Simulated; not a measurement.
# C₃H₁₆BNSi₃: single points with varied inputs, part 2 of 2

Gaussian basis; the settings change from run to run. The steps go on from the part before.

### Step 7. wB97X/aug-cc-pVDZ

This run has the search for lower states set to off.

Contents of in.yaml:

```yaml
crystal:
  periodic: [false, false, false]
  atoms:
    - {symbol: B, position_ang: [0.180246, -1.017416, -1.966951]}
    - {symbol: N, position_ang: [-0.223372, -0.575677, -0.695229]}
    - {symbol: Si, position_ang: [-0.740291, -1.836136, 0.417173]}
    - {symbol: Si, position_ang: [1.099682, -3.002072, 1.274613]}
    - {symbol: Si, position_ang: [-0.199812, 1.120145, -0.182267]}
    - {symbol: C, position_ang: [0.637152, 2.172471, -1.472351]}
    - {symbol: C, position_ang: [-1.962040, 1.688523, 0.066461]}
    - {symbol: C, position_ang: [0.745096, 1.219806, 1.428263]}
    - {symbol: H, position_ang: [0.560511, -0.246625, -2.801086]}
    - {symbol: H, position_ang: [0.143814, -2.194101, -2.219346]}
    - {symbol: H, position_ang: [-1.475771, -1.198196, 1.546329]}
    - {symbol: H, position_ang: [-1.679370, -2.764206, -0.264961]}
    - {symbol: H, position_ang: [1.885268, -3.614189, 0.169191]}
    - {symbol: H, position_ang: [0.657740, -4.079004, 2.203135]}
    - {symbol: H, position_ang: [1.987332, -2.068387, 2.021134]}
    - {symbol: H, position_ang: [0.095568, 2.167345, -2.420172]}
    - {symbol: H, position_ang: [0.680387, 3.205423, -1.114229]}
    - {symbol: H, position_ang: [1.659197, 1.840173, -1.666784]}
    - {symbol: H, position_ang: [-2.525453, 1.624375, -0.868027]}
    - {symbol: H, position_ang: [-2.479243, 1.082951, 0.814548]}
    - {symbol: H, position_ang: [-1.987775, 2.728423, 0.403931]}
    - {symbol: H, position_ang: [1.774720, 0.875467, 1.301460]}
    - {symbol: H, position_ang: [0.778783, 2.253297, 1.784372]}
    - {symbol: H, position_ang: [0.282629, 0.617210, 2.214095]}
basis:
  gaussian: {orbitals: aug-cc-pVDZ}
hamiltonian: {xc: {name: wB97X}}
scf: {lower_state_search: off}
output: {forces: true}
```

Launch:

```console
$ dft run in.yaml --threads 4 --pin off --events-out ev --progress --plain --max-ram 41984MiB --backend cuda --devices 0, --max-vram 37GiB
```

The log of the run:

```text
Functional definition: wB97X
  name "wB97X"
  cite "Chai & Head-Gordon, J. Chem. Phys. 128, 084106 (2008) doi:10.1063/1.2834918"
  cite "Becke, J. Chem. Phys. 107, 8554 (1997) doi:10.1063/1.475007"
  parameter omega = 0.3/bohr
  parameter cx = 0.157706
  parameter cx1 = 0.726479
  parameter cx2 = 1.04760
  parameter cx3 = -5.70635
  parameter cx4 = 13.2794
  parameter css1 = -4.33879
  parameter css2 = 18.2308
  parameter css3 = -31.7430
  parameter css4 = 17.2901
  parameter cos1 = 2.37031
  parameter cos2 = -11.3995
  parameter cos3 = 6.58405
  parameter cos4 = -3.78132
  # The coefficients of nought are those of the uniform gas.
  exchange = spin_sum(e_x_unif_sr(omega)*poly(b97_u_x, 1 - cx, cx1, cx2, cx3, cx4)) + cx*exact_x_sr(omega)
      + exact_x_lr(omega)
  correlation = spin_sum(e_c_pw_same_spin*poly(b97_u_same, 1, css1, css2, css3, css4))
      + integral(e_c_pw_opposite_spin*poly(b97_u_opposite, 1, cos1, cos2, cos3, cos4))
these checks for a lower state are left out or cut short: stability, starts, cluster_reference, orbital_swaps, neighbouring_geometries, increment
3348 factors; integrals over basis functions are off by at most 1.1e-3 eV
1430 factors; integrals over basis functions are off by at most 3.1e-6 eV
mean field evaluation 1: about -29160.2787 eV, gradient 7.4e1 eV
mean field evaluation 2: about -29163.1589 eV, gradient 6.5e1 eV
mean field evaluation 4: about -29172.4985 eV, gradient 3.0e0 eV
mean field evaluation 8: about -29172.5425 eV, gradient 1.4e-1 eV
mean field evaluation 16: about -29172.5426 eV, gradient 5.4e-5 eV
mean field -29172.54255050 eV, -1072.0711648713 hartree, gradient 6.3e-6 eV, S^2 0.000000; 0 other end points of the search recorded, 0 dependent functions left out
the calculation of the forces begins
reference -29172.54240575 eV, -1072.0711595518 hartree; 44, 44 occupied and 296, 296 virtual orbitals, 3348 factors
Total energy: -29172.54240575 eV, -1072.0711595518 hartree
Atom 0 at     0.180246    -1.017416    -1.966951 Å, force     0.034344    -0.002049    -0.100509 eV/Å
Atom 1 at    -0.223372    -0.575677    -0.695229 Å, force     0.137377    -0.071226    -0.431762 eV/Å
Atom 2 at    -0.740291    -1.836136     0.417173 Å, force    -0.143237    -0.493714     0.451191 eV/Å
Atom 3 at     1.099682    -3.002072     1.274613 Å, force    -0.047688     0.022527    -0.021596 eV/Å
Atom 4 at    -0.199812     1.120145    -0.182267 Å, force     0.010661     0.390671     0.076744 eV/Å
Atom 5 at     0.637152     2.172471    -1.472351 Å, force    -0.009967     0.006598     0.017094 eV/Å
Atom 6 at    -1.962040     1.688523     0.066461 Å, force     0.022149     0.010247     0.003472 eV/Å
Atom 7 at     0.745096     1.219806     1.428263 Å, force    -0.012238     0.012202    -0.009824 eV/Å
Atom 8 at     0.560511    -0.246625    -2.801086 Å, force     0.057597     0.116059    -0.126501 eV/Å
Atom 9 at     0.143814    -2.194101    -2.219346 Å, force     0.004071    -0.161459    -0.051568 eV/Å
Atom 10 at    -1.475771    -1.198196     1.546329 Å, force    -0.079962     0.077358     0.122216 eV/Å
Atom 11 at    -1.679370    -2.764206    -0.264961 Å, force    -0.096884    -0.092533    -0.077996 eV/Å
Atom 12 at     1.885268    -3.614189     0.169191 Å, force     0.079260    -0.064092    -0.120742 eV/Å
Atom 13 at     0.657740    -4.079004     2.203135 Å, force    -0.049618    -0.106447     0.092469 eV/Å
Atom 14 at     1.987332    -2.068387     2.021134 Å, force     0.090732     0.110351     0.080841 eV/Å
Atom 15 at     0.095568     2.167345    -2.420172 Å, force    -0.097020     0.008263    -0.186108 eV/Å
Atom 16 at     0.680387     3.205423    -1.114229 Å, force     0.012696     0.192851     0.054363 eV/Å
Atom 17 at     1.659197     1.840173    -1.666784 Å, force     0.198146    -0.054295    -0.042418 eV/Å
Atom 18 at    -2.525453     1.624375    -0.868027 Å, force    -0.117197    -0.004768    -0.171586 eV/Å
Atom 19 at    -2.479243     1.082951     0.814548 Å, force    -0.113612    -0.107870     0.145351 eV/Å
Atom 20 at    -1.987775     2.728423     0.403931 Å, force    -0.023163     0.197865     0.064334 eV/Å
Atom 21 at     1.774720     0.875467     1.301460 Å, force     0.206603    -0.062045    -0.015762 eV/Å
Atom 22 at     0.778783     2.253297     1.784372 Å, force     0.018107     0.185208     0.080079 eV/Å
Atom 23 at     0.282629     0.617210     2.214095 Å, force    -0.081157    -0.109700     0.168218 eV/Å
Dipole moment:    -0.054937     0.271295     0.165148 e Å
Checks for a lower state left out: stability, starts, cluster_reference, orbital_swaps, neighbouring_geometries, increment
```

Run time: 5.5 s. Hardware: 1 × H100 (card shared with other runs) with 4 threads of AMD EPYC 7R13, shared host; peak host memory 1.1 GiB.

Largest force 0.684 eV/Å, dipole 1.55 D.

### Step 8. CCSD/cc-pVDZ

This run has multiplicity 3, finite nuclei, 1 DIIS vectors.

in.yaml, as its differences from that of step 7:

```diff
@@ -28,5 +28,5 @@
 basis:
-  gaussian: {orbitals: aug-cc-pVDZ}
-hamiltonian: {xc: {name: wB97X}}
-scf: {lower_state_search: off}
-output: {forces: true}
+  gaussian: {orbitals: cc-pVDZ, nuclear_model: gaussian}
+magnetization: {spin_polarized: true, initial_magnetization: 2}
+hamiltonian: {xc: {name: HF}}
+correlation: {method: ccsd, diis_vectors: 1}
```

Launched as before.

The log of the run (excerpt; [...] marks lines left out):

```text
Functional definition: HF
  name "HF"
  cite "Fock, Z. Phys. 61, 126 (1930) doi:10.1007/BF01340294"
  parent pbe
[...]
1897 factors; integrals over basis functions are off by at most 1.4e-3 eV
[...]
mean field -29082.41815481 eV, -1068.7591544181 hartree, gradient 2.4e-6 eV, S^2 2.022360; 8 other end points of the search recorded, 0 dependent functions left out
determinant -29082.41815481 eV, -1068.7591544181 hartree, with singles and doubles -29112.24748242 eV, -1069.8553619887 hartree
determinant -29081.37066379 eV, -1068.7206598331 hartree, with singles and doubles -29111.72382296 eV, -1069.8361178585 hartree
determinant -29081.23189402 eV, -1068.7155601382 hartree, with singles and doubles -29111.67987637 eV, -1069.8345028513 hartree
determinant -29081.22383114 eV, -1068.7152638328 hartree, with singles and doubles -29111.46117221 eV, -1069.8264656216 hartree
[...]
determinant -29081.37066379 eV, -1068.7206598331 hartree, with singles and doubles -29111.73616412 eV, -1069.8365713878 hartree
determinant -29081.21595543 eV, -1068.7149744060 hartree, with singles and doubles -29111.66138113 eV, -1069.8338231636 hartree
determinant -29081.00023258 eV, -1068.7070467373 hartree, with singles and doubles -29111.71630290 eV, -1069.8358415017 hartree
determinant -29080.82208477 eV, -1068.7004999259 hartree, with singles and doubles -29112.09373634 eV, -1069.8497119247 hartree
20 core orbitals not correlated: weight in the atoms' cores, before any rotation towards them, 1.000 or more for the frozen orbitals, at most 0.000 for the correlated occupied ones
reference -29082.41815481 eV, -1068.7591544181 hartree; 25, 23 occupied and 159, 161 virtual orbitals, 1897 factors
second order -26.20533136 eV of doubles, -0.00000000 eV of singles
cycle   1  -29.84587964 eV  change    5.6e-8 eV  update   3.6e-6
Total energy: -29112.26403445 eV, -1069.8559702648 hartree
```

It took 70 s on 1 × H100 (card shared with other runs) with 4 threads of AMD EPYC 7R13, shared host; peak host memory 2.8 GiB.

⟨S²⟩ 2.022, T1 0.025.

### Step 9. wPBEh/pcseg-2

Set apart from the defaults: the search for lower states set to full.

in.yaml, as its differences from that of step 8:

```diff
@@ -28,5 +28,5 @@
 basis:
-  gaussian: {orbitals: cc-pVDZ, nuclear_model: gaussian}
-magnetization: {spin_polarized: true, initial_magnetization: 2}
-hamiltonian: {xc: {name: HF}}
-correlation: {method: ccsd, diis_vectors: 1}
+  gaussian: {orbitals: pcseg-2}
+hamiltonian: {xc: {name: wPBEh}}
+scf: {lower_state_search: full}
+output: {forces: true}
```

The command is unchanged.

The log of the run (excerpt; [...] marks lines left out):

```text
Functional definition: wPBEh
  name "wPBEh"
  cite "Heyd, Scuseria & Ernzerhof, J. Chem. Phys. 118, 8207 (2003) doi:10.1063/1.1564060"
  cite "Krukau, Vydrov, Izmaylov & Scuseria, J. Chem. Phys. 125, 224106 (2006) doi:10.1063/1.2404663"
  cite "Heyd & Scuseria, J. Chem. Phys. 120, 7274 (2004) doi:10.1063/1.1668634"
  cite "Ernzerhof & Perdew, J. Chem. Phys. 109, 3313 (1998) doi:10.1063/1.476928"
  cite "Perdew, Burke & Ernzerhof, Phys. Rev. Lett. 77, 3865 (1996) doi:10.1103/PhysRevLett.77.3865"
  parent pbe
[...]
2527 factors; their error is unknown
178 factors; integrals over basis functions are off by at most 4.3e-7 eV
[...]
mean field -29162.25225672 eV, -1071.6930035501 hartree, gradient 2.7e-5 eV, S^2 0.000000; 0 other end points of the search recorded, 0 dependent functions left out
[...]
Atom 14 at     1.987332    -2.068387     2.021134 Å, force    -0.008774    -0.016784    -0.006508 eV/Å
Atom 15 at     0.095568     2.167345    -2.420172 Å, force     0.022035     0.005268     0.028672 eV/Å
Atom 16 at     0.680387     3.205423    -1.114229 Å, force     0.001702    -0.032657    -0.018077 eV/Å
Atom 17 at     1.659197     1.840173    -1.666784 Å, force    -0.033255     0.017400     0.001726 eV/Å
Atom 18 at    -2.525453     1.624375    -0.868027 Å, force     0.013053     0.007001     0.034042 eV/Å
Atom 19 at    -2.479243     1.082951     0.814548 Å, force     0.009922     0.025825    -0.025346 eV/Å
Atom 20 at    -1.987775     2.728423     0.403931 Å, force    -0.007384    -0.033423    -0.011536 eV/Å
Atom 21 at     1.774720     0.875467     1.301460 Å, force    -0.032834     0.016995     0.010820 eV/Å
Atom 22 at     0.778783     2.253297     1.784372 Å, force     0.004361    -0.034505    -0.004868 eV/Å
Atom 23 at     0.282629     0.617210     2.214095 Å, force     0.019152     0.026669    -0.019854 eV/Å
Dipole moment:    -0.059141     0.277515     0.164792 e Å
```

It took 4.2 s on 1 × H100 (card shared with other runs) with 4 threads of AMD EPYC 7R13, shared host; peak host memory 1.2 GiB.

Largest force 0.076 eV/Å, dipole 1.58 D.

### Step 10. r2SCANh/def2-mTZVPP

Set apart from the defaults: density fitting with def2-universal-jkfit, D3(BJ) dispersion.

in.yaml, as its differences from that of step 9:

```diff
@@ -28,5 +28,4 @@
 basis:
-  gaussian: {orbitals: pcseg-2}
-hamiltonian: {xc: {name: wPBEh}}
-scf: {lower_state_search: full}
+  gaussian: {orbitals: def2-mTZVPP, fitting: {mean_field: def2-universal-jkfit}}
+hamiltonian: {xc: {name: r2SCANh}, dispersion: d3bj}
 output: {forces: true}
```

Launch:

```console
$ dft run in.yaml --threads 4 --pin off --events-out ev --progress --plain --max-ram 41984MiB --backend cpu
```

The log of the run (excerpt; [...] marks lines left out):

```text
Warning: the engine holds no damping parameters fitted to this dispersion correction and functional, so the run takes those fitted to r2scanh beside the three-body term, which d3bj leaves out (hamiltonian.dispersion, under Limitations)
Functional definition: r2SCANh
  name "r2SCANh"
  cite "Bursch, Neugebauer, Ehlert & Grimme, J. Chem. Phys. 156, 134105 (2022) doi:10.1063/5.0086040"
  cite "Furness, Kaplan, Ning, Perdew & Sun, J. Phys. Chem. Lett. 11, 8208 (2020) doi:10.1021/acs.jpclett.0c02405"
  cite "Furness, Kaplan, Ning, Perdew & Sun, J. Phys. Chem. Lett. 11, 9248 (2020) doi:10.1021/acs.jpclett.0c03077"
  parent r2scan
[...]
1049 factors; integrals over basis functions are off by at most 4.0e-1 eV
[...]
mean field -29170.46680347 eV, -1071.9948825751 hartree, gradient 5.4e-5 eV, S^2 0.000000; 0 other end points of the search recorded, 0 dependent functions left out
[...]
reference -29170.46682137 eV, -1071.9948832327 hartree; 44, 44 occupied and 217, 217 virtual orbitals, 1049 factors
[...]
Atom 13 at     0.657740    -4.079004     2.203135 Å, force     0.026956     0.049440    -0.042421 eV/Å
Atom 14 at     1.987332    -2.068387     2.021134 Å, force    -0.037525    -0.048384    -0.033092 eV/Å
Atom 15 at     0.095568     2.167345    -2.420172 Å, force     0.023213     0.009419     0.017902 eV/Å
Atom 16 at     0.680387     3.205423    -1.114229 Å, force     0.004640    -0.025731    -0.019821 eV/Å
Atom 17 at     1.659197     1.840173    -1.666784 Å, force    -0.022295     0.017056    -0.005694 eV/Å
Atom 18 at    -2.525453     1.624375    -0.868027 Å, force     0.000420     0.005268     0.027122 eV/Å
Atom 19 at    -2.479243     1.082951     0.814548 Å, force    -0.001291     0.026852    -0.019747 eV/Å
Atom 20 at    -1.987775     2.728423     0.403931 Å, force    -0.015085    -0.027120    -0.008365 eV/Å
Atom 21 at     1.774720     0.875467     1.301460 Å, force    -0.019051     0.009949     0.015620 eV/Å
Atom 22 at     0.778783     2.253297     1.784372 Å, force     0.007762    -0.030170     0.003518 eV/Å
Atom 23 at     0.282629     0.617210     2.214095 Å, force     0.022676     0.018821    -0.005507 eV/Å
Dipole moment:    -0.058154     0.281384     0.179938 e Å
```

It took 7 s on 4 threads of AMD EPYC 7R13, shared host; peak memory 0.76 GiB.

Largest force 0.165 eV/Å, dipole 1.63 D.

### Step 11. All runs side by side

| level | charge | multiplicity | geometry | functions | energy (eV) | time |
| --- | --- | --- | --- | --- | --- | --- |
| CCSD/pcseg-2 | 0 | 1 | relaxed | 476 | -29126.200 | 19 s |
| r2SCAN0/aug-pcseg-2 | 0 | 3 | shaken | 748 | -29153.035 | 45 s |
| B97/def2-SVP | 1 | 2 | relaxed | 204 | -29195.048 | 29 s |
| PBE0-DH/def2-TZVPP | 0 | 1 | relaxed | 505 | -29205.526 | 3.8 s |
| PBEsol/def2-SVP | 0 | 1 | shaken | 204 | -29059.659 | 3 s |
| wB97X/aug-cc-pVDZ | 0 | 1 | relaxed | 340 | -29172.542 | 5.5 s |
| CCSD/cc-pVDZ | 0 | 3 | relaxed | 204 | -29112.264 | 70 s |
| wPBEh/pcseg-2 | 0 | 1 | relaxed | 476 | -29162.252 | 4.2 s |
| r2SCANh/def2-mTZVPP | 0 | 1 | relaxed | 261 | -29170.717 | 7 s |

### Step 12. Results

This closing draws on all 2 parts.

| quantity | value |
| --- | --- |
| runs | 9 |
| quickest | PBEsol/def2-SVP, 3 s |
| slowest | CCSD/cc-pVDZ, 70 s |
| spread of total energies, same state and geometry | 79.3 eV |
| dipole, same state and geometry | 1.55 to 1.63 D |

What this shows: Run time spans a factor of 23, from PBEsol/def2-SVP to CCSD/cc-pVDZ. The jobs differ in tasks and options as well as level. Total energies at one charge and spin differ by 79 eV between levels, so only differences within one level mean anything. Some of these runs are scalar-relativistic and others not, which shifts the totals of all-electron atoms past neon by several eV an atom and more; core potentials, where a basis has them, take the core out of the total altogether. At the PBE0-D4/def2-TZVP geometry and in the same state, the sound runs without point charges leave forces up to 0.68 eV/Å (wB97X/aug-cc-pVDZ), against 17.4 eV/Å where the atoms were moved. At that geometry and state the dipole changes by 5 % between the lowest and highest value.
